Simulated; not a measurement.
# interstitial Na in SrH3Pd: molecular dynamics

The plan is to see whether the interstitial stays in its void or moves on. The start is relaxed first. Runs: 170 steps of 0.75 fs under a Nosé-Hoover thermostat at 1500 K; 240 steps of 0.75 fs under a Langevin thermostat at 2100 K. The host cell (Pm-3m) has 20 atoms; the extra atom is the last.

Method: DFT LDA, plane waves, PAW, scalar-relativistic, no spin polarisation.

## (1) The structure to begin with

The cell holds 21 atoms (H12NaPd4Sr4): a = 6.631 Å, b = 6.631 Å, c = 6.631 Å, α = 109.47°, β = 109.47°, γ = 109.47°.

The coordinates stand in the first input below.

## (2) Preparing the start

input.yaml reads:

```yaml
accuracy: low
crystal:
  lattice:
    - [-3.828193, 3.828193, 3.828193]
    - [3.828193, -3.828193, 3.828193]
    - [3.828193, 3.828193, -3.828193]
  atoms:
    - { symbol: Sr, position: [0.5, 0.5, 0.5] }
    - { symbol: H, position: [0.0, 0.25, 0.25] }
    - { symbol: H, position: [0.25, 0.0, 0.25] }
    - { symbol: H, position: [0.25, 0.25, 0.0] }
    - { symbol: Pd, position: [0.0, 0.0, 0.0] }
    - { symbol: Sr, position: [0.0, 0.0, 0.5] }
    - { symbol: H, position: [0.5, 0.75, 0.25] }
    - { symbol: H, position: [0.75, 0.5, 0.25] }
    - { symbol: H, position: [0.75, 0.75, 0.0] }
    - { symbol: Pd, position: [0.5, 0.5, 0.0] }
    - { symbol: Sr, position: [0.0, 0.5, 0.0] }
    - { symbol: H, position: [0.5, 0.25, 0.75] }
    - { symbol: H, position: [0.75, 0.0, 0.75] }
    - { symbol: H, position: [0.75, 0.25, 0.5] }
    - { symbol: Pd, position: [0.5, 0.0, 0.5] }
    - { symbol: Sr, position: [0.5, 0.0, 0.0] }
    - { symbol: H, position: [0.0, 0.75, 0.75] }
    - { symbol: H, position: [0.25, 0.5, 0.75] }
    - { symbol: H, position: [0.25, 0.75, 0.5] }
    - { symbol: Pd, position: [0.0, 0.5, 0.5] }
    - { symbol: Na, position: [0.2575707, 0.0054689, 0.0074241] }
basis:
  ecutwfc: 420.0
kpoints:
  mp_grid: { grid: [2, 2, 2] }
hamiltonian:
  xc: lda
scf:
  occupations: { method: fermi_dirac, width: 0.15 }
  lower_state_search: "off"
relax:
  f_tol: 0.08
  max_steps: 25
  adjacent_minimum: "off"
```

Command:

```console
$ dft run input.yaml --threads 1 --pin off --max-ram 3072MiB --backend cpu --events-out ev --progress --plain --runs-dir out
```

What it wrote, shortened:

```text
Warning: RAYON_NUM_THREADS=1 ignored (pool sized by the plan → 1); use --threads N
band count auto-derived: 89 (N_el = 133.0; filled up to band 67; 88 by the electrons, moments and atoms)
[...]
Pseudopotentials: kind: paw
Pseudopotential: Sr, paw, valence charge 10, recommended cutoff 420 eV (normal), Sr.paw
Pseudopotential: H, paw, valence charge 1, recommended cutoff 420 eV (normal), H.paw
Pseudopotential: Pd, paw, valence charge 18, recommended cutoff 420 eV (normal), Pd.paw
Pseudopotential: Na, paw, valence charge 9, recommended cutoff 420 eV (normal), Na.paw
Functional definition: SPW92
[...]
Crystal: 21 atoms, lattice volume = 224.410 Å³
Basis set: ecut = 420 eV, 4321 PW (Γ)
[...]
Symmetry: 1 space group operations
Space group: P1 (ITA 1), of the structure as read, at distance tolerance 6.1e-5 Å
k-points: 8
[...]
SCF iter   1: F=—  HF=-42842.812310 eV  |F-HF|=—  |Δ(HF+E_count)|=         —  Δρ=1.65e-1  dr2=1.88e2  ethr=1.77e-3  ⟨swp⟩=9.6  Hψ=4069  notcnv=0  defer=2
[...]
relax step   1: F+E_penalty+E_count = -42805.83778454 eV  Δ(F+E_penalty+E_count) = +0.000e0 eV  max|allowed force component| = 1.738e1 eV/Å  Δτ_max = 0.0000 Å  (9 SCF iters, dr2 threshold 1.00e-4 eV, accepted)
[...]
relax step   6: F+E_penalty+E_count = -42816.92364477 eV  Δ(F+E_penalty+E_count) = -1.012e-1 eV  max|allowed force component| = 1.668e-1 eV/Å  Δτ_max = 0.0823 Å  (9 SCF iters, accepted)
[...]
relax step   7: F+E_penalty+E_count = -42816.98945221 eV  Δ(F+E_penalty+E_count) = -6.581e-2 eV  max|allowed force component| = 4.082e-1 eV/Å  Δτ_max = 0.1000 Å  (8 SCF iters, accepted)
```

## (3) More of the same log: start relaxed

Output, continued:

```text
preconditioner: auto → Kerker (q_TF=auto, 2.500 Å⁻¹)  [metal: Δε(μ)=0.205 eV  Ē_g=11.880 eV  σ=0.150 eV  W_gap=0.33  n_scr=54 (ndim 8)  ℏωp=22.9 eV  f_vac=0.000  D(μ)=4.23/eV (n_scr^D=18)]
relax step   8: F+E_penalty+E_count = -42817.12171188 eV  Δ(F+E_penalty+E_count) = -1.323e-1 eV  max|allowed force component| = 5.497e-1 eV/Å  Δτ_max = 0.1500 Å  (6 SCF iters, dr2 threshold 4.05e-5 eV, accepted)
preconditioner: auto → Kerker (q_TF=auto, 2.500 Å⁻¹)  [metal: Δε(μ)=0.196 eV  Ē_g=11.870 eV  σ=0.150 eV  W_gap=0.32  n_scr=54 (ndim 8)  ℏωp=22.9 eV  f_vac=0.000  D(μ)=4.29/eV (n_scr^D=18)]
relax step   9: F+E_penalty+E_count = -42817.31786474 eV  Δ(F+E_penalty+E_count) = -1.962e-1 eV  max|allowed force component| = 4.603e-1 eV/Å  Δτ_max = 0.1949 Å  (6 SCF iters, dr2 threshold 1.00e-4 eV, accepted)
preconditioner: auto → Kerker (q_TF=auto, 2.500 Å⁻¹)  [metal: Δε(μ)=0.153 eV  Ē_g=11.854 eV  σ=0.150 eV  W_gap=0.25  n_scr=54 (ndim 8)  ℏωp=22.9 eV  f_vac=0.000  D(μ)=4.49/eV (n_scr^D=18)]
relax step  10: F+E_penalty+E_count = -42817.49903463 eV  Δ(F+E_penalty+E_count) = -1.812e-1 eV  max|allowed force component| = 4.687e-1 eV/Å  Δτ_max = 0.1952 Å  (6 SCF iters, dr2 threshold 1.00e-4 eV, accepted)
preconditioner: auto → Kerker (q_TF=auto, 2.500 Å⁻¹)  [metal: Δε(μ)=0.124 eV  Ē_g=11.836 eV  σ=0.150 eV  W_gap=0.20  n_scr=54 (ndim 8)  ℏωp=22.9 eV  f_vac=0.000  D(μ)=4.85/eV (n_scr^D=18)]
relax step  11: F+E_penalty+E_count = -42817.67544932 eV  Δ(F+E_penalty+E_count) = -1.764e-1 eV  max|allowed force component| = 3.975e-1 eV/Å  Δτ_max = 0.2000 Å  (6 SCF iters, dr2 threshold 1.00e-4 eV, accepted)
preconditioner: auto → Kerker (q_TF=auto, 2.500 Å⁻¹)  [metal: Δε(μ)=0.098 eV  Ē_g=11.808 eV  σ=0.150 eV  W_gap=0.16  n_scr=54 (ndim 8)  ℏωp=22.9 eV  f_vac=0.000  D(μ)=5.06/eV (n_scr^D=42)]
relax step  12: F+E_penalty+E_count = -42817.83892877 eV  Δ(F+E_penalty+E_count) = -1.635e-1 eV  max|allowed force component| = 1.985e-1 eV/Å  Δτ_max = 0.1975 Å  (6 SCF iters, dr2 threshold 1.00e-4 eV, accepted)
preconditioner: auto → Kerker (q_TF=auto, 2.500 Å⁻¹)  [metal: Δε(μ)=0.109 eV  Ē_g=11.792 eV  σ=0.150 eV  W_gap=0.17  n_scr=54 (ndim 8)  ℏωp=22.9 eV  f_vac=0.000  D(μ)=5.19/eV (n_scr^D=42)]
relax step  13: F+E_penalty+E_count = -42817.97530174 eV  Δ(F+E_penalty+E_count) = -1.364e-1 eV  max|allowed force component| = 1.756e-1 eV/Å  Δτ_max = 0.2000 Å  (7 SCF iters, dr2 threshold 9.83e-6 eV, accepted)
preconditioner: auto → Kerker (q_TF=auto, 2.500 Å⁻¹)  [metal: Δε(μ)=0.049 eV  Ē_g=11.780 eV  σ=0.150 eV  W_gap=0.08  n_scr=54 (ndim 8)  ℏωp=22.9 eV  f_vac=0.000  D(μ)=5.30/eV (n_scr^D=42)]
relax step  14: F+E_penalty+E_count = -42818.05290028 eV  Δ(F+E_penalty+E_count) = -7.760e-2 eV  max|allowed force component| = 1.314e-1 eV/Å  Δτ_max = 0.1945 Å  (7 SCF iters, dr2 threshold 7.69e-6 eV, accepted)
preconditioner: auto → Kerker (q_TF=auto, 2.500 Å⁻¹)  [metal: Δε(μ)=0.041 eV  Ē_g=11.762 eV  σ=0.150 eV  W_gap=0.07  n_scr=54 (ndim 8)  ℏωp=22.9 eV  f_vac=0.000  D(μ)=5.52/eV (n_scr^D=42)]
relax step  15: F+E_penalty+E_count = -42818.09802805 eV  Δ(F+E_penalty+E_count) = -4.513e-2 eV  max|allowed force component| = 4.371e-2 eV/Å  Δτ_max = 0.1642 Å  (6 SCF iters, dr2 threshold 9.67e-6 eV, accepted)
preconditioner: auto → Kerker (q_TF=auto, 2.500 Å⁻¹)  [metal: Δε(μ)=0.040 eV  Ē_g=11.768 eV  σ=0.150 eV  W_gap=0.07  n_scr=54 (ndim 8)  ℏωp=22.9 eV  f_vac=0.000  D(μ)=5.49/eV (n_scr^D=42)]
relax step  16: F+E_penalty+E_count = -42818.09803026 eV  Δ(F+E_penalty+E_count) = -2.219e-6 eV  max|allowed force component| = 4.356e-2 eV/Å  Δτ_max = 0.0000 Å  (6 SCF iters, accepted)
Free energy (F): -42818.098030 eV
Harris-Foulkes:  -42818.098030 eV  (|F-HF|=2.69e-10)
Internal energy: -42817.694891 eV  (E = F + TS)
E sigma→0 (E₀):  -42817.896461 eV
Entropy (-TS):   -0.403139 eV (-19.197 meV/atom)
Fermi energy:    11.582885 eV
--- Per-component energies (eV) ---
  E_band       = -1546.446257
  E_kinetic    = 3335.886951
  E_local      = -14257.461575  (includes V_loc(G=0)·N_el)
[...]
  E_nonlocal   = 1846.953875
  E_hartree    = 5386.428807
  E_xc         = -1512.814415
  E_vxc        = -1695.846981  (∫ρ·V_xc dr)
  E_paw        = -25130.186756  (= ΣΔE_a)
  E_vpaw       = -1548.824651  (= ΣTr[D̂ρ^β])
  E_aug_tail   = -0.011522  (compensation charges beyond the density's cutoff)
  E_ewald      = -12490.530622
  E_core_change = 4.040367  (= ΣΔE_core)
  E_smearing   = -0.403139  (= −TS)
  E_closure    = -0.000000  (closes the sum)
  Σ components = -42818.098030   (vs F -42818.098030, Δ=0.00e0)
--- Forces (eV/Å), atoms counted from 1 ---
  atom   1  Sr    -0.04006319    -0.00684511    -0.00712227
  atom   2  H     -0.00277888     0.00210055     0.00174936
  atom   3  H     -0.00357584    -0.00906021     0.00906515
  atom   4  H     -0.00274064     0.00786590    -0.00883105
  atom   5  Pd     0.00085150    -0.00328272    -0.00448428
  atom   6  Sr    -0.00106119    -0.00075661    -0.00075037
  atom   7  H      0.00007505    -0.00028019    -0.00291189
  atom   8  H     -0.00079841    -0.00279760     0.00755942
  atom   9  H      0.00187884    -0.01212527     0.00507531
  atom  10  Pd    -0.00116322    -0.01055299     0.00758139
  atom  11  Sr    -0.00106057    -0.00044183    -0.00233405
  atom  12  H     -0.00106640    -0.00259053    -0.00075440
  atom  13  H      0.00183132     0.00408820    -0.01301590
  atom  14  H     -0.00184175     0.00605498    -0.00240688
  atom  15  Pd    -0.00093054     0.00667720    -0.01145279
  atom  16  Sr     0.04356157    -0.00739335    -0.00767357
  atom  17  H      0.00228877     0.00045981    -0.00035698
  atom  18  H      0.00141771     0.00529817     0.00265734
  atom  19  H      0.00190225     0.00355795     0.00624262
  atom  20  Pd    -0.00041589     0.01276587     0.01313084
  atom  21  Na     0.00368208     0.00725863     0.00903689
  max |Σ_I F_I| component: 7.43e-6 eV/Å
--- Relaxed structure (16 steps of the walk, 15 accepted, 0 SCFs on fresh bases) ---
  F+E_penalty+E_count = -42818.09803026 eV   max|allowed force component| = 4.356e-2 eV/Å
  atoms:
    - { symbol: Sr, position: [0.49182630338036615, 0.548895822692775, 0.5488197319253393] }
    - { symbol: H, position: [-0.011270831804862456, 0.23500977364977288, 0.23505750705150777] }
    - { symbol: H, position: [0.21879771295990794, -0.032960045908335685, 0.2426710806098827] }
    - { symbol: H, position: [0.21877327544926647, 0.2421968460646663, -0.032706440584005875] }
    - { symbol: Pd, position: [-0.004933279144867639, -0.008189560637505321, -0.008131208512458809] }
    - { symbol: Sr, position: [-0.010714299307730407, -0.010820386397176696, 0.48926922213413715] }
    - { symbol: H, position: [0.48944201328650794, 0.7397077747670799, 0.2386653332523968] }
    - { symbol: H, position: [0.7583567245276733, 0.5072156803725573, 0.24148524355008458] }
    - { symbol: H, position: [0.7447320577720634, 0.7344586153211695, -0.0026625269630506216] }
    - { symbol: Pd, position: [0.4890487994245073, 0.4852139539316321, -0.007406212235297312] }
    - { symbol: Sr, position: [-0.010626861603965837, 0.48931353587882753, -0.010726502628921997] }
    - { symbol: H, position: [0.4894520184228274, 0.2384688739048227, 0.7394899633193299] }
    - { symbol: H, position: [0.7445939606144528, -0.002584857481204938, 0.7342184508676841] }
    - { symbol: H, position: [0.7592405054427074, 0.24211253644965142, 0.5077418130160579] }
    - { symbol: Pd, position: [0.4891852003709311, -0.007438975570971975, 0.4854109058162906] }
    - { symbol: Sr, position: [0.4919507447665792, -0.0711501698097137, -0.07130322167689837] }
    - { symbol: H, position: [-0.009265002758451574, 0.7433393715439804, 0.7433431011441126] }
    - { symbol: H, position: [0.22844695739899085, 0.48081163477988637, 0.7347767649239919] }
    - { symbol: H, position: [0.22734923740037163, 0.73369402853048, 0.480709242355818] }
    - { symbol: Pd, position: [-0.019232760789466945, 0.48462877050984277, 0.4846966606403151] }
    - { symbol: Na, position: [0.4824182241921925, 0.23354567740776466, 0.23400519199368439] }
```

Wall time 2 min (1 thread of Arm Neoverse V1, shared host); peak memory 0.5 GiB.

Relaxation path:

| step | energy from step 1 (eV/cell) | largest force component (eV/Å) |
| --- | --- | --- |
| 1 | 0.0000 | 17.3767 |
| 2 | -6.4109 | 7.9441 |
| 3 | -9.6101 | 3.0308 |
| 4 | -10.9847 | 0.3384 |
| 5x | -10.9355 | 0.6764 |
| 6 | -11.0859 | 0.1668 |
| 7 | -11.1517 | 0.4082 |
| 8 | -11.2839 | 0.5497 |
| 9 | -11.4801 | 0.4603 |
| 10 | -11.6612 | 0.4687 |
| 11 | -11.8377 | 0.3975 |
| 12 | -12.0011 | 0.1985 |
| 13 | -12.1375 | 0.1756 |
| 14 | -12.2151 | 0.1314 |
| 15 | -12.2602 | 0.0437 |
| 16 | -12.2602 | 0.0436 |

Step 1 is the start. Step 16 solves the same geometry again. 1 step was tried and not accepted (marked x).

The atom that moved most is Na21, by 1.50 Å.

## (4) Run 1

170 steps of 0.75 fs under a Nosé-Hoover thermostat at 1500 K, from the relaxed start.

input.yaml reads:

```yaml
accuracy: low
crystal:
  lattice:
    - [-3.828193, 3.828193, 3.828193]
    - [3.828193, -3.828193, 3.828193]
    - [3.828193, 3.828193, -3.828193]
  atoms:
    - { symbol: Sr, position: [0.4918263, 0.54889582, 0.54881973] }
    - { symbol: H, position: [-0.01127083, 0.23500977, 0.23505751] }
    - { symbol: H, position: [0.21879771, -0.03296005, 0.24267108] }
    - { symbol: H, position: [0.21877328, 0.24219685, -0.03270644] }
    - { symbol: Pd, position: [-0.00493328, -0.00818956, -0.00813121] }
    - { symbol: Sr, position: [-0.0107143, -0.01082039, 0.48926922] }
    - { symbol: H, position: [0.48944201, 0.73970777, 0.23866533] }
    - { symbol: H, position: [0.75835672, 0.50721568, 0.24148524] }
    - { symbol: H, position: [0.74473206, 0.73445862, -0.00266253] }
    - { symbol: Pd, position: [0.4890488, 0.48521395, -0.00740621] }
    - { symbol: Sr, position: [-0.01062686, 0.48931354, -0.0107265] }
    - { symbol: H, position: [0.48945202, 0.23846887, 0.73948996] }
    - { symbol: H, position: [0.74459396, -0.00258486, 0.73421845] }
    - { symbol: H, position: [0.75924051, 0.24211254, 0.50774181] }
    - { symbol: Pd, position: [0.4891852, -0.00743898, 0.48541091] }
    - { symbol: Sr, position: [0.49195074, -0.07115017, -0.07130322] }
    - { symbol: H, position: [-0.009265, 0.74333937, 0.7433431] }
    - { symbol: H, position: [0.22844696, 0.48081163, 0.73477676] }
    - { symbol: H, position: [0.22734924, 0.73369403, 0.48070924] }
    - { symbol: Pd, position: [-0.01923276, 0.48462877, 0.48469666] }
    - { symbol: Na, position: [0.48241822, 0.23354568, 0.23400519] }
basis:
  ecutwfc: 420.0
kpoints:
  mp_grid: { grid: [2, 2, 2] }
hamiltonian:
  xc: lda
scf:
  occupations: { method: fermi_dirac, width: 0.15 }
  lower_state_search: "off"
md:
  timestep: 0.75
  n_steps: 170
  ensemble: nvt_nose_hoover
  temperature: 1500.0
  initial_velocities: maxwell_boltzmann
  seed: 698075
  nose_hoover: { tau: 50.0, chain_length: 1 }
```

Command:

```console
$ dft run input.yaml --threads 1 --pin off --max-ram 3072MiB --backend cpu --events-out ev --progress --plain --runs-dir out
```

What it wrote, shortened:

```text
Warning: md: disabling space-group detection — thermal motion breaks the input geometry's symmetry, so no spatial operation reduces the k-mesh or symmetrises the density; time reversal is kept, so that k and −k are solved as one point where they differ and the mesh holds both, and exact [...]
Warning: RAYON_NUM_THREADS=1 ignored (pool sized by the plan → 1); use --threads N
band count auto-derived: 89 (N_el = 133.0; filled up to band 67; 88 by the electrons, moments and atoms)
[...]
[... 2 set-up lines as earlier in the session ...]
[...]
md step    27: t =    20.25 fs  T =   876.7 K  F+E_penalty+E_count = -42816.38289028 eV  E_kin = 2.266430 eV  conserved = -42814.21764701 eV  (4 SCF iters)
[...]
md step    36: t =    27.00 fs  T =   978.1 K  F+E_penalty+E_count = -42816.53944060 eV  E_kin = 2.528700 eV  conserved = -42814.21823927 eV  (4 SCF iters)
md step    37: t =    27.75 fs  T =   991.8 K  F+E_penalty+E_count = -42816.55984947 eV  E_kin = 2.563974 eV  conserved = -42814.21834130 eV  (4 SCF iters)
md step    38: t =    28.50 fs  T =  1000.1 K  F+E_penalty+E_count = -42816.56571137 eV  E_kin = 2.585420 eV  conserved = -42814.21828415 eV  (4 SCF iters)
```

[end of part 1 of 3]
